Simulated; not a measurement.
**C₂H₁₀N₃Y: a spread of methods and bases**

How do the results and run time of C₂H₁₀N₃Y respond when the settings are drawn wide?

Computed with an electronic-structure code, Gaussian basis. Level: the settings change from run to run.

## 1. The relaxed structure

The structure was relaxed beforehand with PBE0-D4 in a triple-zeta def2 set. Y takes a core potential in def2 sets; no spin-orbit term is included.

SMILES `C[N](C)[Y]([NH2])[NH2]`, 16 atoms, charge 0, spin multiplicity 1.

Atoms are counted from 1 here; the program's logs count them from 0.

Bond lengths: C1–N2 1.439 Å, C1–H7 1.097 Å, C1–H8 1.103 Å, C1–H9 1.103 Å, N2–C3 1.439 Å, N2–Y4 2.150 Å, C3–H10 1.097 Å, C3–H11 1.103 Å, C3–H12 1.103 Å, Y4–N5 2.155 Å, Y4–N6 2.155 Å, N5–H13 1.013 Å, N5–H14 1.013 Å, N6–H15 1.013 Å, N6–H16 1.013 Å. Angles: N2–C1–H7 111.0°, N2–C1–H8 112.5°, N2–C1–H9 112.5°, H7–C1–H8 106.9°, H7–C1–H9 106.9°, H8–C1–H9 106.6°, C1–N2–C3 111.5°, C1–N2–Y4 124.1°, C3–N2–Y4 124.5°, N2–C3–H10 111.0°, N2–C3–H11 112.5°, N2–C3–H12 112.5°, H10–C3–H11 106.9°, H10–C3–H12 106.9°, H11–C3–H12 106.6°, N2–Y4–N5 119.9°, N2–Y4–N6 119.8°, N5–Y4–N6 120.4° and more.

## 2. r2SCANh/ANO-RCC-VTZP

This run has charge -1, multiplicity 2, atoms shaken by 0.03 Å.

Contents of in.yaml:

```yaml
crystal:
  periodic: [false, false, false]
  atoms:
    - {symbol: C, position_ang: [0.274360, -0.873659, 1.832588]}
    - {symbol: N, position_ang: [0.458889, -0.635544, 0.498826]}
    - {symbol: C, position_ang: [1.514817, -1.375916, -0.103354]}
    - {symbol: Y, position_ang: [-0.640287, 0.823106, -0.651488]}
    - {symbol: N, position_ang: [-0.192271, 1.154320, -2.712558]}
    - {symbol: N, position_ang: [-2.165509, 1.987434, 0.299640]}
    - {symbol: H, position_ang: [-0.534110, -0.239494, 2.222244]}
    - {symbol: H, position_ang: [-0.049894, -1.929230, 2.076195]}
    - {symbol: H, position_ang: [1.111374, -0.685166, 2.535076]}
    - {symbol: H, position_ang: [1.674369, -1.206646, -1.152962]}
    - {symbol: H, position_ang: [1.288693, -2.458609, 0.000461]}
    - {symbol: H, position_ang: [2.538479, -1.278341, 0.481773]}
    - {symbol: H, position_ang: [-0.649022, 1.800337, -3.324205]}
    - {symbol: H, position_ang: [0.534815, 0.682162, -3.278619]}
    - {symbol: H, position_ang: [-2.720984, 2.720637, -0.113003]}
    - {symbol: H, position_ang: [-2.472118, 1.924606, 1.285212]}
basis:
  gaussian: {orbitals: ANO-RCC-VTZP}
total_charge: -1
magnetization: {spin_polarized: true, initial_magnetization: 1}
hamiltonian: {xc: {name: r2SCANh}}
output: {forces: true}
```

Started as:

```
$ dft run in.yaml --threads 4 --pin off --events-out ev --progress --plain --max-ram 11315MiB
```

The program printed:

```text
Functional definition: r2SCANh
  name "r2SCANh"
  cite "Bursch, Neugebauer, Ehlert & Grimme, J. Chem. Phys. 156, 134105 (2022) doi:10.1063/5.0086040"
  cite "Furness, Kaplan, Ning, Perdew & Sun, J. Phys. Chem. Lett. 11, 8208 (2020) doi:10.1021/acs.jpclett.0c02405"
  cite "Furness, Kaplan, Ning, Perdew & Sun, J. Phys. Chem. Lett. 11, 9248 (2020) doi:10.1021/acs.jpclett.0c03077"
  parent r2scan
  parameter a = 0.1
  parameter k0 = 0.174
  parameter k1 = 0.065
  parameter a1 = 4.9479
  exchange = (1 - a)*r2scan_x(k0 = k0, k1 = k1, a1 = a1) + a*exact_x
  correlation = r2scan_c
2369 factors; their error is unknown
mean field evaluation 1: about -98802.2019 eV, gradient 6.7e1 eV
mean field evaluation 2: about -98722.0382 eV, gradient 1.3e2 eV
mean field evaluation 4: about -98820.3682 eV, gradient 1.0e1 eV
mean field evaluation 8: about -98820.8948 eV, gradient 2.1e-1 eV
mean field evaluation 16: about -98820.9063 eV, gradient 5.9e-3 eV
mean field evaluation 32: about -98820.4309 eV, gradient 5.9e0 eV
mean field -98820.90633131 eV, -3631.6013244595 hartree, gradient 3.2e-5 eV, S^2 0.754520; 4 other end points of the search recorded, 0 dependent functions left out
the calculation of the forces begins
reference -98820.90639222 eV, -3631.6013266979 hartree; 42, 41 occupied and 316, 317 virtual orbitals, 2369 factors
Total energy: -98820.90639222 eV, -3631.6013266979 hartree
Relativity: scalar
Atom 0 at     0.274360    -0.873659     1.832588 Å, force    -0.962638    -0.915539     2.231136 eV/Å
Atom 1 at     0.458889    -0.635544     0.498826 Å, force     0.962857     0.681449    -1.917944 eV/Å
Atom 2 at     1.514817    -1.375916    -0.103354 Å, force     1.127473    -1.176934     2.245179 eV/Å
Atom 3 at    -0.640287     0.823106    -0.651488 Å, force    -0.081615    -0.045897     0.142963 eV/Å
Atom 4 at    -0.192271     1.154320    -2.712558 Å, force     1.102967    -0.688418    -0.889803 eV/Å
Atom 5 at    -2.165509     1.987434     0.299640 Å, force    -0.641689     0.199591     1.225178 eV/Å
Atom 6 at    -0.534110    -0.239494     2.222244 Å, force    -0.079997    -0.032248     0.011083 eV/Å
Atom 7 at    -0.049894    -1.929230     2.076195 Å, force     0.172635     0.312105    -0.130620 eV/Å
Atom 8 at     1.111374    -0.685166     2.535076 Å, force     0.383365     0.065000    -0.317766 eV/Å
Atom 9 at     1.674369    -1.206646    -1.152962 Å, force     0.027407     0.482214    -0.479513 eV/Å
Atom 10 at     1.288693    -2.458609     0.000461 Å, force     0.180465    -0.094741    -0.181969 eV/Å
Atom 11 at     2.538479    -1.278341     0.481773 Å, force    -1.370134     0.134535    -1.063369 eV/Å
Atom 12 at    -0.649022     1.800337    -3.324205 Å, force    -0.223338     0.363529    -0.436102 eV/Å
Atom 13 at     0.534815     0.682162    -3.278619 Å, force    -0.662030     0.462409     0.429918 eV/Å
Atom 14 at    -2.720984     2.720637    -0.113003 Å, force    -0.156198     0.171536    -0.055050 eV/Å
Atom 15 at    -2.472118     1.924606     1.285212 Å, force     0.220472     0.081409    -0.813321 eV/Å
Dipole moment:     0.201586    -0.185389     0.161894 e Å
```

It took 2.6 min on 4 threads of Arm Neoverse V1, shared host; peak memory 3.4 GiB.

Largest force 2.774 eV/Å, ⟨S²⟩ 0.755.

## 3. B3LYP/def2-mTZVP

Options: unrestricted orbitals, D4 dispersion.

Contents of in.yaml:

```yaml
crystal:
  periodic: [false, false, false]
  atoms:
    - {symbol: C, position_ang: [0.253824, -0.917958, 1.875331]}
    - {symbol: N, position_ang: [0.474690, -0.635627, 0.481776]}
    - {symbol: C, position_ang: [1.521072, -1.459537, -0.062730]}
    - {symbol: Y, position_ang: [-0.624058, 0.834307, -0.638812]}
    - {symbol: N, position_ang: [-0.177316, 1.148520, -2.723376]}
    - {symbol: N, position_ang: [-2.164155, 1.987927, 0.331184]}
    - {symbol: H, position_ang: [-0.545352, -0.285924, 2.283191]}
    - {symbol: H, position_ang: [-0.043362, -1.965288, 2.051516]}
    - {symbol: H, position_ang: [1.151671, -0.737101, 2.489752]}
    - {symbol: H, position_ang: [1.683402, -1.238496, -1.125311]}
    - {symbol: H, position_ang: [1.291407, -2.535724, 0.010339]}
    - {symbol: H, position_ang: [2.486491, -1.307616, 0.448359]}
    - {symbol: H, position_ang: [-0.626015, 1.809718, -3.346704]}
    - {symbol: H, position_ang: [0.519823, 0.670215, -3.281803]}
    - {symbol: H, position_ang: [-2.743446, 2.703990, -0.091600]}
    - {symbol: H, position_ang: [-2.458666, 1.928594, 1.298888]}
basis:
  gaussian: {orbitals: def2-mTZVP}
magnetization: {spin_polarized: true, initial_magnetization: 0}
hamiltonian: {xc: {name: B3LYP}, dispersion: d4}
```

Same command.

The program printed:

```text
Functional definition: B3LYP
  name "B3LYP"
  cite "Stephens, Devlin, Chabalowski & Frisch, J. Phys. Chem. 98, 11623 (1994) doi:10.1021/j100096a001"
  cite "Becke, Phys. Rev. A 38, 3098 (1988) doi:10.1103/PhysRevA.38.3098"
  cite "Lee, Yang & Parr, Phys. Rev. B 37, 785 (1988) doi:10.1103/PhysRevB.37.785"
  cite "Vosko, Wilk & Nusair, Can. J. Phys. 58, 1200 (1980) doi:10.1139/p80-159"
  parameter a0 = 0.2
  parameter ax = 0.72
  parameter ac = 0.81
  exchange = (1 - a0 - ax)*slater_x + ax*b88_x + a0*exact_x
  correlation = (1 - ac)*vwn_rpa_c + ac*lyp_c
1589 factors; their error is unknown
mean field evaluation 1: about -7723.6623 eV, gradient 8.8e1 eV
mean field evaluation 2: about -7596.0937 eV, gradient 1.7e2 eV
mean field evaluation 4: about -7754.1111 eV, gradient 1.6e1 eV
mean field evaluation 8: about -7755.0281 eV, gradient 8.2e-2 eV
mean field evaluation 16: about -7754.9881 eV, gradient 9.2e-5 eV
mean field -7754.98810697 eV, -284.9905564115 hartree, gradient 3.8e-5 eV, S^2 0.000000; 0 other end points of the search recorded, 0 dependent functions left out
reference -7754.98847900 eV, -284.9905700832 hartree; 27, 27 occupied and 131, 131 virtual orbitals, 1589 factors
Total energy: -7755.47437395 eV, -285.0084263934 hartree
```

It took 6 s on 4 threads of Arm Neoverse V1, shared host; peak memory 0.61 GiB.

⟨S²⟩ 0.000.

## 4. B2PLYP/cc-pVTZ-DK

This run has relativity set to scalar, the search for lower states set to off.

Edit in.yaml of step 3 so:

```diff
@@ -20,4 +20,5 @@
 basis:
-  gaussian: {orbitals: def2-mTZVP}
-magnetization: {spin_polarized: true, initial_magnetization: 0}
-hamiltonian: {xc: {name: B3LYP}, dispersion: d4}
+  gaussian: {orbitals: cc-pVTZ-DK}
+hamiltonian: {xc: {name: B2PLYP}, pseudopotentials: {relativity: scalar}}
+scf: {lower_state_search: off}
+output: {forces: true}
```

Same command.

The program printed:

```text
Functional definition: B2PLYP
  name "B2PLYP"
  cite "Grimme, J. Chem. Phys. 124, 034108 (2006) doi:10.1063/1.2148954"
  cite "Becke, Phys. Rev. A 38, 3098 (1988) doi:10.1103/PhysRevA.38.3098"
  cite "Lee, Yang & Parr, Phys. Rev. B 37, 785 (1988) doi:10.1103/PhysRevB.37.785"
  parameter a = 0.53
  parameter c = 0.27
  exchange = (1 - a)*b88_x + a*exact_x
  correlation = (1 - c)*lyp_c + c*(mp2_os + mp2_ss)
these checks for a lower state are left out or cut short: starts, cluster_reference, orbital_swaps, neighbouring_geometries, increment
2154 factors; integrals over basis functions are off by at most 1.1e-3 eV
mean field evaluation 1: about -98778.2408 eV, gradient 9.5e1 eV
mean field evaluation 2: about -98778.3130 eV, gradient 9.5e1 eV
mean field evaluation 4: about -98796.1558 eV, gradient 1.2e1 eV
mean field evaluation 8: about -98796.4524 eV, gradient 1.6e0 eV
mean field evaluation 16: about -98796.4574 eV, gradient 2.8e-4 eV
mean field -98796.45741947 eV, -3630.7028435213 hartree, gradient 5.0e-6 eV, S^2 0.000000; 0 other end points of the search recorded, 0 dependent functions left out
19 core orbitals not correlated: weight in the atoms' cores, before any rotation towards them, 1.000 or more for the frozen orbitals, at most 0.000 for the correlated occupied ones
reference -98796.45766691 eV, -3630.7028526148 hartree; 22, 22 occupied and 326, 326 virtual orbitals, 2154 factors
second order -42.37226665 eV of doubles, -0.00000000 eV of singles
the calculation of the forces begins
Total energy: -98807.89817891 eV, -3631.1232836760 hartree
Relativity: scalar
Atom 0 at     0.253824    -0.917958     1.875331 Å, force    -0.057875    -0.100401     0.442189 eV/Å
Atom 1 at     0.474690    -0.635627     0.481776 Å, force    -0.105290     0.141547    -0.109028 eV/Å
Atom 2 at     1.521072    -1.459537    -0.062730 Å, force     0.334001    -0.267779    -0.158680 eV/Å
Atom 3 at    -0.624058     0.834307    -0.638812 Å, force    -0.003364     0.005294    -0.004722 eV/Å
Atom 4 at    -0.177316     1.148520    -2.723376 Å, force     0.019351     0.020407    -0.111128 eV/Å
Atom 5 at    -2.164155     1.987927     0.331184 Å, force    -0.084285     0.064432     0.048593 eV/Å
Atom 6 at    -0.545352    -0.285924     2.283191 Å, force     0.078794    -0.061067    -0.043099 eV/Å
Atom 7 at    -0.043362    -1.965288     2.051516 Å, force     0.032063     0.101753    -0.018623 eV/Å
Atom 8 at     1.151671    -0.737101     2.489752 Å, force    -0.087550    -0.020200    -0.062703 eV/Å
Atom 9 at     1.683402    -1.238496    -1.125311 Å, force    -0.018426    -0.019606     0.105234 eV/Å
Atom 10 at     1.291407    -2.535724     0.010339 Å, force     0.022513     0.105832    -0.004106 eV/Å
Atom 11 at     2.486491    -1.307616     0.448359 Å, force    -0.096909    -0.015870    -0.047599 eV/Å
Atom 12 at    -0.626015     1.809718    -3.346704 Å, force     0.008138     0.003313    -0.031125 eV/Å
Atom 13 at     0.519823     0.670215    -3.281803 Å, force     0.004706     0.007071    -0.031909 eV/Å
Atom 14 at    -2.743446     2.703990    -0.091600 Å, force    -0.021936     0.015637     0.016344 eV/Å
Atom 15 at    -2.458666     1.928594     1.298888 Å, force    -0.023931     0.019637     0.010361 eV/Å
Dipole moment:    -0.018116     0.022415    -0.017959 e Å
Checks for a lower state left out: starts, cluster_reference, orbital_swaps, neighbouring_geometries, increment
```

It took 69 s on 4 threads of Arm Neoverse V1, shared host; peak memory 1.8 GiB.

Largest force 0.457 eV/Å, dipole 0.16 D.

## 5. B2PLYP/x2c-TZVPPall

This run has atoms shaken by 0.08 Å, high accuracy.

Contents of in.yaml:

```yaml
crystal:
  periodic: [false, false, false]
  atoms:
    - {symbol: C, position_ang: [0.379184, -0.780175, 1.928870]}
    - {symbol: N, position_ang: [0.504611, -0.638420, 0.440222]}
    - {symbol: C, position_ang: [1.537057, -1.522672, -0.156703]}
    - {symbol: Y, position_ang: [-0.591444, 0.876307, -0.536671]}
    - {symbol: N, position_ang: [-0.249797, 1.050855, -2.743675]}
    - {symbol: N, position_ang: [-2.043224, 1.994131, 0.241369]}
    - {symbol: H, position_ang: [-0.631017, -0.328748, 2.128409]}
    - {symbol: H, position_ang: [-0.283497, -2.000512, 2.037047]}
    - {symbol: H, position_ang: [1.203434, -0.619726, 2.465802]}
    - {symbol: H, position_ang: [1.801172, -1.095388, -1.094508]}
    - {symbol: H, position_ang: [1.246641, -2.551155, -0.126867]}
    - {symbol: H, position_ang: [2.422287, -1.366763, 0.463006]}
    - {symbol: H, position_ang: [-0.519308, 1.778439, -3.296372]}
    - {symbol: H, position_ang: [0.522619, 0.801502, -3.393065]}
    - {symbol: H, position_ang: [-2.745235, 2.714364, -0.057771]}
    - {symbol: H, position_ang: [-2.306374, 1.907588, 1.389154]}
basis:
  gaussian: {orbitals: x2c-TZVPPall}
hamiltonian: {xc: {name: B2PLYP}}
accuracy: high
output: {forces: true}
```

Launched as before.

The program printed:

```text
Functional definition: B2PLYP
  name "B2PLYP"
  cite "Grimme, J. Chem. Phys. 124, 034108 (2006) doi:10.1063/1.2148954"
  cite "Becke, Phys. Rev. A 38, 3098 (1988) doi:10.1103/PhysRevA.38.3098"
  cite "Lee, Yang & Parr, Phys. Rev. B 37, 785 (1988) doi:10.1103/PhysRevB.37.785"
  parameter a = 0.53
  parameter c = 0.27
  exchange = (1 - a)*b88_x + a*exact_x
  correlation = (1 - c)*lyp_c + c*(mp2_os + mp2_ss)
6681 factors; integrals over basis functions are off by at most 7.2e-8 eV
mean field evaluation 1: about -98776.2492 eV, gradient 9.7e1 eV
mean field evaluation 2: about -98776.3577 eV, gradient 9.7e1 eV
mean field evaluation 4: about -98795.2809 eV, gradient 1.3e1 eV
mean field evaluation 8: about -98795.5975 eV, gradient 3.2e-1 eV
mean field evaluation 16: about -98795.6084 eV, gradient 4.4e-4 eV
mean field -98795.60838709 eV, -3630.6716421572 hartree, gradient 9.8e-8 eV, S^2 0.000000; 0 other end points of the search recorded, 0 dependent functions left out
19 core orbitals not correlated: weight in the atoms' cores, before any rotation towards them, 1.000 or more for the frozen orbitals, at most 0.000 for the correlated occupied ones
reference -98795.60842391 eV, -3630.6716435100 hartree; 22, 22 occupied and 333, 333 virtual orbitals, 6681 factors
second order -42.92693424 eV of doubles, -0.00000000 eV of singles
the calculation of the forces begins
Total energy: -98807.19869615 eV, -3631.0975781588 hartree
Relativity: scalar
Atom 0 at     0.379184    -0.780175     1.928870 Å, force    -7.802282    -4.396123    -5.089122 eV/Å
Atom 1 at     0.504611    -0.638420     0.440222 Å, force     0.903661    -0.493432     1.637414 eV/Å
Atom 2 at     1.537057    -1.522672    -0.156703 Å, force    -0.217324     2.024991     2.090638 eV/Å
Atom 3 at    -0.591444     0.876307    -0.536671 Å, force     2.380896    -1.420932    -3.304113 eV/Å
Atom 4 at    -0.249797     1.050855    -2.743675 Å, force     2.112106    -2.070128     1.075842 eV/Å
Atom 5 at    -2.043224     1.994131     0.241369 Å, force    -4.446734     2.570602     5.385941 eV/Å
Atom 6 at    -0.631017    -0.328748     2.128409 Å, force     1.542307     0.737513     0.782457 eV/Å
Atom 7 at    -0.283497    -2.000512     2.037047 Å, force     2.794849     2.674598     0.491177 eV/Å
Atom 8 at     1.203434    -0.619726     2.465802 Å, force     2.870591     0.472181     2.505982 eV/Å
Atom 9 at     1.801172    -1.095388    -1.094508 Å, force     0.022300    -0.361855    -1.185600 eV/Å
Atom 10 at     1.246641    -2.551155    -0.126867 Å, force    -0.114678    -0.745333    -0.393327 eV/Å
Atom 11 at     2.422287    -1.366763     0.463006 Å, force     0.367898    -0.530710    -0.032358 eV/Å
Atom 12 at    -0.519308     1.778439    -3.296372 Å, force    -1.969379     2.930630    -1.428500 eV/Å
Atom 13 at     0.522619     0.801502    -3.393065 Å, force    -0.273697    -0.774062     1.114117 eV/Å
Atom 14 at    -2.745235     2.714364    -0.057771 Å, force     0.916979    -0.904734     0.289113 eV/Å
Atom 15 at    -2.306374     1.907588     1.389154 Å, force     0.912508     0.286793    -3.939661 eV/Å
Dipole moment:     0.027886     0.268915     0.301703 e Å
```

Run time: 4.5 min. Hardware: 4 threads of Arm Neoverse V1, shared host; peak memory 5.1 GiB.

Largest force 10.301 eV/Å, dipole 1.95 D.

## 6. PBE-QIDH/def2-mTZVPP

Set apart from the defaults: atoms shaken by 0.15 Å, the search for lower states set to full.

Contents of in.yaml:

```yaml
crystal:
  periodic: [false, false, false]
  atoms:
    - {symbol: C, position_ang: [0.335871, -0.987836, 1.929381]}
    - {symbol: N, position_ang: [0.464473, -0.464361, 0.387658]}
    - {symbol: C, position_ang: [1.605348, -1.513398, -0.312382]}
    - {symbol: Y, position_ang: [-0.585054, 0.632769, -0.703273]}
    - {symbol: N, position_ang: [-0.208354, 1.476415, -2.619480]}
    - {symbol: N, position_ang: [-2.258637, 2.130185, 0.695838]}
    - {symbol: H, position_ang: [-0.527204, -0.258348, 2.313857]}
    - {symbol: H, position_ang: [-0.029377, -1.880662, 1.880293]}
    - {symbol: H, position_ang: [0.917726, -0.878656, 2.427214]}
    - {symbol: H, position_ang: [1.515668, -1.184235, -1.382841]}
    - {symbol: H, position_ang: [1.310813, -2.498151, 0.057043]}
    - {symbol: H, position_ang: [2.487028, -1.353185, 0.658372]}
    - {symbol: H, position_ang: [-0.605667, 1.965654, -3.131998]}
    - {symbol: H, position_ang: [0.685182, 0.565945, -3.168405]}
    - {symbol: H, position_ang: [-2.817721, 3.006699, 0.026555]}
    - {symbol: H, position_ang: [-2.659511, 1.871122, 1.203744]}
basis:
  gaussian: {orbitals: def2-mTZVPP}
hamiltonian: {xc: {name: PBE-QIDH}}
scf: {lower_state_search: full}
output: {forces: true}
```

Same command.

The program printed:

```text
Functional definition: PBE-QIDH
  name "PBE-QIDH"
  cite "Brémond, Sancho-García, Pérez-Jiménez & Adamo, J. Chem. Phys. 141, 031101 (2014) doi:10.1063/1.4890314"
  cite "Perdew, Burke & Ernzerhof, Phys. Rev. Lett. 77, 3865 (1996) doi:10.1103/PhysRevLett.77.3865"
  parameter a = 3^(-1/3)
  parameter c = 1/3
  exchange = (1 - a)*pbe_x + a*exact_x
  correlation = (1 - c)*pbe_c + c*(mp2_os + mp2_ss)
1870 factors; integrals over basis functions are off by at most 1.1e-3 eV
mean field evaluation 1: about -7697.0835 eV, gradient 8.8e1 eV
mean field evaluation 2: about -7697.1494 eV, gradient 8.8e1 eV
mean field evaluation 4: about -7713.2890 eV, gradient 1.1e1 eV
mean field evaluation 8: about -7713.6326 eV, gradient 1.3e0 eV
mean field evaluation 16: about -7713.6387 eV, gradient 2.0e-3 eV
mean field evaluation 32: about -7713.4565 eV, gradient 6.3e0 eV
mean field evaluation 64: about -7713.6387 eV, gradient 7.4e-2 eV
mean field evaluation 96: about -7713.6387 eV, gradient 2.6e-4 eV
mean field -7713.63870930 eV, -283.4709940746 hartree, gradient 5.2e-6 eV, S^2 0.000000; 3 other end points of the search recorded, 0 dependent functions left out
5 core orbitals not correlated: weight in the atoms' cores, before any rotation towards them, 1.000 or more for the frozen orbitals, at most 0.000 for the correlated occupied ones
reference -7713.63873334 eV, -283.4709949582 hartree; 22, 22 occupied and 166, 166 virtual orbitals, 1870 factors
second order -35.13479079 eV of doubles, -0.00000000 eV of singles
the calculation of the forces begins
Total energy: -7725.35033027 eV, -283.9013882070 hartree
Atom 0 at     0.335871    -0.987836     1.929381 Å, force   -23.378638     4.384509   -20.330805 eV/Å
Atom 1 at     0.464473    -0.464361     0.387658 Å, force     6.278590    -7.853788     5.502040 eV/Å
Atom 2 at     1.605348    -1.513398    -0.312382 Å, force    -0.837532     3.004412     5.773680 eV/Å
Atom 3 at    -0.585054     0.632769    -0.703273 Å, force    -6.582695     6.323358    -1.083262 eV/Å
Atom 4 at    -0.208354     1.476415    -2.619480 Å, force    12.291960   -14.664594     9.818434 eV/Å
Atom 5 at    -2.258637     2.130185     0.695838 Å, force    25.130079    18.122319   -36.273177 eV/Å
Atom 6 at    -0.527204    -0.258348     2.313857 Å, force     1.713906    -1.811968    -0.614268 eV/Å
Atom 7 at    -0.029377    -1.880662     1.880293 Å, force    -2.055207    -5.441241    -0.199649 eV/Å
Atom 8 at     0.917726    -0.878656     2.427214 Å, force    23.086414     4.265564    17.979527 eV/Å
Atom 9 at     1.515668    -1.184235    -1.382841 Å, force     1.542112    -1.047757     1.156303 eV/Å
Atom 10 at     1.310813    -2.498151     0.057043 Å, force    -0.484857    -0.100814    -1.451229 eV/Å
Atom 11 at     2.487028    -1.353185     0.658372 Å, force    -1.532362     0.103088    -4.408311 eV/Å
Atom 12 at    -0.605667     1.965654    -3.131998 Å, force    -7.880241    10.270855   -12.299355 eV/Å
Atom 13 at     0.685182     0.565945    -3.168405 Å, force    -3.744206     4.181773     1.428686 eV/Å
Atom 14 at    -2.817721     3.006699     0.026555 Å, force     2.222336    -4.055345     3.239296 eV/Å
Atom 15 at    -2.659511     1.871122     1.203744 Å, force   -25.769658   -15.680371    31.762089 eV/Å
Dipole moment:     0.379103    -1.118509    -0.176125 e Å
```

It took 25 s on 4 threads of Arm Neoverse V1, shared host; peak memory 0.73 GiB.

Largest force 47.704 eV/Å, dipole 5.74 D.

(Part 1 of 2 ends here.)
